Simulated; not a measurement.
# SrCl7: what a guessed cell relaxes into

The task: take a trial cell of SrCl7 to zero force and stress.

Computed with an electronic-structure code (DFT PBE, scalar-relativistic, plane waves, PAW, unless a step's input says otherwise).

1 further run of the same task is left out (it didn't finish).

## 1. Starting point

The structure is cubic, space group Fm-3m (No. 225). The conventional cell has a = 9.625 Å, b = 9.625 Å, c = 9.625 Å, α = 90.00°, β = 90.00°, γ = 90.00°. Sr (site symmetry m-3m) has 12 Cl at 3.40 Å as nearest neighbours. Cl (site symmetry mmm) has 2 Sr at 3.40 Å and 10 Cl at 3.40 Å as nearest neighbours. Cl (site symmetry m-3m) has 12 Cl at 3.40 Å as nearest neighbours.

Structure file:

```cif
data_structure
_symmetry_space_group_name_H-M 'P 1'
_symmetry_Int_Tables_number 1
_cell_length_a 6.8062
_cell_length_b 6.8062
_cell_length_c 6.8062
_cell_angle_alpha 60.000
_cell_angle_beta 60.000
_cell_angle_gamma 60.000
_cell_volume 222.94
loop_
_atom_site_label
_atom_site_type_symbol
_atom_site_fract_x
_atom_site_fract_y
_atom_site_fract_z
_atom_site_occupancy
Sr1 Sr 0.00000 0.00000 0.00000 1
Cl1 Cl 0.50000 0.00000 0.00000 1
Cl2 Cl 0.00000 0.50000 0.50000 1
Cl3 Cl 0.00000 0.50000 0.00000 1
Cl4 Cl 0.50000 0.00000 0.50000 1
Cl5 Cl 0.00000 0.00000 0.50000 1
Cl6 Cl 0.50000 0.50000 0.00000 1
Cl7 Cl 0.50000 0.50000 0.50000 1
```

The cell is invented: species swapped into a database cell of CePd7 (Fm-3m, No. 225), with Sr on the Ce sites and Cl on the Pd sites. Its size is a rough estimate.

## 2. Probe: one point on a coarse mesh

input.yaml reads:

```yaml
crystal:
  lattice:
    - [0.0, 4.81267518, 4.81267518]
    - [4.81267518, 0.0, 4.81267518]
    - [4.81267518, 4.81267518, 0.0]
  atoms:
    - { symbol: Sr, position: [0.0, 0.0, 0.0] }
    - { symbol: Cl, position: [0.5, 0.0, 0.0] }
    - { symbol: Cl, position: [0.0, 0.5, 0.5] }
    - { symbol: Cl, position: [0.0, 0.5, 0.0] }
    - { symbol: Cl, position: [0.5, 0.0, 0.5] }
    - { symbol: Cl, position: [0.0, 0.0, 0.5] }
    - { symbol: Cl, position: [0.5, 0.5, 0.0] }
    - { symbol: Cl, position: [0.5, 0.5, 0.5] }
basis:
  ecutwfc: 420
kpoints:
  mp_grid: { grid: [4, 4, 4] }
hamiltonian:
  xc: pbe
scf:
  occupations: { method: gaussian, width: 0.1 }
  lower_state_search: "off"
output:
  forces: true
  stress: true
  eigenvalues: true
```

Run with:

```sh
> dft run input.yaml --threads 1 --pin off --max-ram 2048MiB --backend cpu --events-out ev --progress --plain --runs-dir out
```

Log (excerpt; [...] marks lines left out):

```text
[...]
SCF converged after 8 iterations
Free energy (F): -11102.698649 eV
[...]
E sigma→0 (E₀):  -11102.643679 eV
Entropy (-TS):   -0.109940 eV (-13.742 meV/atom)
Fermi energy:    1.578787 eV
[...]
--- Forces (eV/Å), atoms counted from 1 ---
  atom   1  Sr    -0.00000000     0.00000000     0.00000000
  atom   2  Cl     0.00000000    -0.00000000     0.00000000
  atom   3  Cl     0.00000000    -0.00000000    -0.00000000
  atom   4  Cl     0.00000000     0.00000000    -0.00000000
  atom   5  Cl     0.00000000     0.00000000     0.00000000
  atom   6  Cl     0.00000000     0.00000000     0.00000000
  atom   7  Cl     0.00000000    -0.00000000     0.00000000
  atom   8  Cl     0.00000000     0.00000000     0.00000000
[...]
--- Stress (GPa, compression-positive) ---
       -3.545216       0.000000       0.000000
        0.000000      -3.545216      -0.000000
        0.000000       0.000000      -3.545216
  P = ⅓ Tr σ = -3.5452 GPa (-35.452 kbar)
--- Band table (eV; the first three rows and the last of 8) ---
[...]
```

Wall time 4.4 s (1 thread of Arm Neoverse V2, shared host); peak memory 0.41 GiB.

From the probe: pressure -3.5 GPa, largest force 0.00 eV/Å, gap on this mesh none (metal). The relaxation goes to the converged mesh at once.

(Part 1 of 3 ends here.)
